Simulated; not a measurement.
**SnGe2: a closer look at a trial structure**

Aim: for this structure of SnGe2, see whether it has a gap, which orbitals make up the states near it and how charge is shared, tighten the relaxation and compute its phonons.

Computed with an electronic-structure code (DFT PBE, scalar-relativistic, plane waves, PAW, unless a step's input says otherwise).

3 further runs of the same task are left out: 1 that didn't finish, 2 set aside as unsound or not needed.

## 1. Starting point

The structure is trigonal, space group P-3m1 (No. 164). The conventional cell has a = 4.292 Å, b = 4.292 Å, c = 10.533 Å, α = 90.00°, β = 90.00°, γ = 120.00°. Sn (site symmetry 3m) is surrounded by 3 Ge at 2.65 Å and 1 Sn at 2.87 Å. Ge (site symmetry 3m) is surrounded by 4 Ge at 2.50 to 2.59 Å. Around Ge (site symmetry 3m) lie 1 Ge at 2.50 Å and 3 Sn at 2.65 Å.

Coordinates:

```
Sn Ge
1.0
     4.29214    0.00000    0.00000
    -2.14607    3.71711    0.00000
     0.00000    0.00000   10.53268
Sn Ge
2 4
Direct
  0.00000 0.00000 0.86359
  0.00000 0.00000 0.13641
  0.33333 0.66667 0.53631
  0.66667 0.33333 0.22660
  0.66667 0.33333 0.46369
  0.33333 0.66667 0.77340
```

The cell was relaxed beforehand at this level, from a generated guess; it needn't be the stable form of this composition. At a tolerance of 0.05 Å it has space group P-3m1 (No. 164); it has 28.01 Å³/atom, an uncorrected energy of +0.04 eV/atom over the elements.

## 2. Static run: bands, density of states and charges

input.yaml

```yaml
crystal:
  lattice:
    - [4.2921448686, 0.0, 0.0]
    - [-2.1460724343, 3.7171064929, 0.0]
    - [0.0, 0.0, 10.5326788053]
  atoms:
    - { symbol: Sn, position: [0.0, 0.0, 0.8635872081] }
    - { symbol: Sn, position: [0.0, 0.0, 0.1364127919] }
    - { symbol: Ge, position: [0.3333333333, 0.6666666667, 0.536308671] }
    - { symbol: Ge, position: [0.6666666667, 0.3333333333, 0.2266028527] }
    - { symbol: Ge, position: [0.6666666667, 0.3333333333, 0.463691329] }
    - { symbol: Ge, position: [0.3333333333, 0.6666666667, 0.7733971473] }
basis:
  ecutwfc: 420
kpoints:
  mp_grid: { grid: [12, 12, 4] }
  band_path:
    path:
      - [[0.0, 0.0, 0.0], [0.5, 0.0, 0.0], [0.33333333, 0.33333333, 0.0], [0.0, 0.0, 0.0], [0.0, 0.0, 0.5], [0.5, 0.0, 0.5], [0.33333333, 0.33333333, 0.5], [0.0, 0.0, 0.5]]
      - [[0.5, 0.0, 0.5], [0.5, 0.0, 0.0]]
      - [[0.33333333, 0.33333333, 0.5], [0.33333333, 0.33333333, 0.0]]
    npoints: 14
hamiltonian:
  xc: pbe
scf:
  occupations: { method: gaussian, width: 0.1 }
  n_extra_bands: 15
output:
  forces: true
  stress: true
  eigenvalues: true
  populations: true
  dos: { projected: true, de: 0.02, nscf_kmesh: { grid: [15, 15, 5] } }
  bader: true
```

Run with:

```console
> dft run input.yaml --threads 1 --pin off --max-ram 2560MiB --backend cpu --events-out ev --progress --plain --runs-dir out
```

The program printed (excerpt; [...] marks lines left out):

```text
Warning: RAYON_NUM_THREADS=1 ignored (pool sized by the plan → 1); use --threads N
scf.n_extra_bands = 15 over 42 filled bands (N_el = 84.0): the run solves 57 bands
[...]
Pseudopotentials: kind: paw
Pseudopotential: Sn, paw, valence charge 14, recommended cutoff 420 eV (normal), Sn.paw
Pseudopotential: Ge, paw, valence charge 14, recommended cutoff 420 eV (normal), Ge.paw
Functional definition: PBE
[...]
Crystal: 6 atoms, lattice volume = 168.042 Å³
Basis set: ecut = 420 eV, 3245 PW (Γ), exchange–correlation on 60×60×144 points (8 copies of the dense FFT grid, shifted against one another)
Bands: 57, of which v1, the nominal top of the filled ones, is band 42 counted from 1 (41 counted from 0)
Symmetry: 12 space group operations
[...]
--- Stress (GPa, compression-positive) ---
        0.007989       0.000000       0.000000
       -0.000000       0.007989       0.000000
        0.000000       0.000000       0.005842
  P = ⅓ Tr σ = 0.0073 GPa (0.073 kbar)
--- Band table (eV; the first three rows and the last of 69) ---
[...]
--- Löwdin populations: 6 sites ---
  site symbol       q [e]
     0     Sn     13.7778
     1     Sn     13.7778
     2     Ge     13.9707
     3     Ge     14.1887
     4     Ge     13.9707
     5     Ge     14.1887
  spilling = 0.001494 (of n_electrons = 84.000000)
--- Bader charges: 6 sites ---
  site symbol  charge [e]  shift [e]
     0     Sn      0.2370     0.0002
     1     Sn      0.2370     0.0002
     2     Ge      0.0175     0.0000
     3     Ge     -0.2545     0.0002
     4     Ge      0.0175     0.0000
     5     Ge     -0.2545     0.0002
  estimated error of the sums over rays = 2.6e-4 e
```

Run time: 2.2 min. Hardware: 1 thread of Intel Xeon Platinum 8488C (Sapphire Rapids), shared host; peak memory 1 GiB.

Site by site:

```tsv
atom	Löwdin electrons	Bader charge (e)	Bader volume (Å³)
Sn1	13.78	+0.24	31.1
Sn2	13.78	+0.24	31.1
Ge3	13.97	+0.02	26.0
Ge4	14.19	-0.25	26.9
Ge5	13.97	+0.02	26.0
Ge6	14.19	-0.25	26.9
```

From bands.tsv, the levels nearest the Fermi level at the path's corners, in eV from the Fermi level:

```tsv
point	band 39	band 40	band 41	band 42	band 43	band 44	band 45	band 46
Γ	-0.68	-0.68	-0.10	-0.07	0.14	0.14	0.67	2.44
M	-2.69	-2.51	-1.61	-1.55	0.73	0.81	1.45	1.48
K	-3.68	-2.07	-2.07	-1.72	1.35	1.35	1.36	4.62
Γ	-0.68	-0.68	-0.10	-0.07	0.14	0.14	0.67	2.44
A	-0.47	-0.34	-0.34	-0.25	-0.25	0.81	0.83	2.94
L	-2.59	-2.09	-1.20	-1.12	-0.10	0.81	1.42	2.36
H	-3.44	-2.50	-2.50	-2.25	2.55	2.61	2.61	3.13
A	-0.47	-0.34	-0.34	-0.25	-0.25	0.81	0.83	2.94
L	-2.59	-2.09	-1.20	-1.12	-0.10	0.81	1.42	2.36
M	-2.69	-2.51	-1.61	-1.55	0.73	0.81	1.45	1.48
H	-3.44	-2.50	-2.50	-2.25	2.55	2.61	2.61	3.13
K	-3.68	-2.07	-2.07	-1.72	1.35	1.35	1.36	4.62
```

States per cell in windows of 1 eV, from dos.tsv and pdos.tsv (zero at the Fermi level):

```
from  to  total  Sn 5s  Sn 5p  Ge 4s  Ge 4p
  -8  -7   1.72   0.34   0.15   0.74   0.48
  -7  -6   2.18   0.58   0.26   0.64   0.68
  -6  -5   1.09   0.28   0.16   0.33   0.31
  -5  -4   0.58   0.13   0.08   0.19   0.17
  -4  -3   2.84   0.10   0.68   0.13   1.90
  -3  -2   4.51   0.09   1.25   0.14   2.99
  -2  -1   3.91   0.05   1.35   0.07   2.42
  -1   0   1.17   0.01   0.40   0.02   0.73
   0   1   1.02   0.08   0.15   0.25   0.50
   1   2   4.24   0.42   0.98   0.76   1.81
   2   3   3.11   0.24   0.87   0.39   1.33
   3   4   4.40   0.14   1.26   0.24   2.21
   4   5   4.52   0.09   1.09   0.16   2.15
   5   6   3.62   0.08   0.81   0.16   1.59
```

A further 66 or so states lie below the table's range.

(Continued in part 2 of 3.)
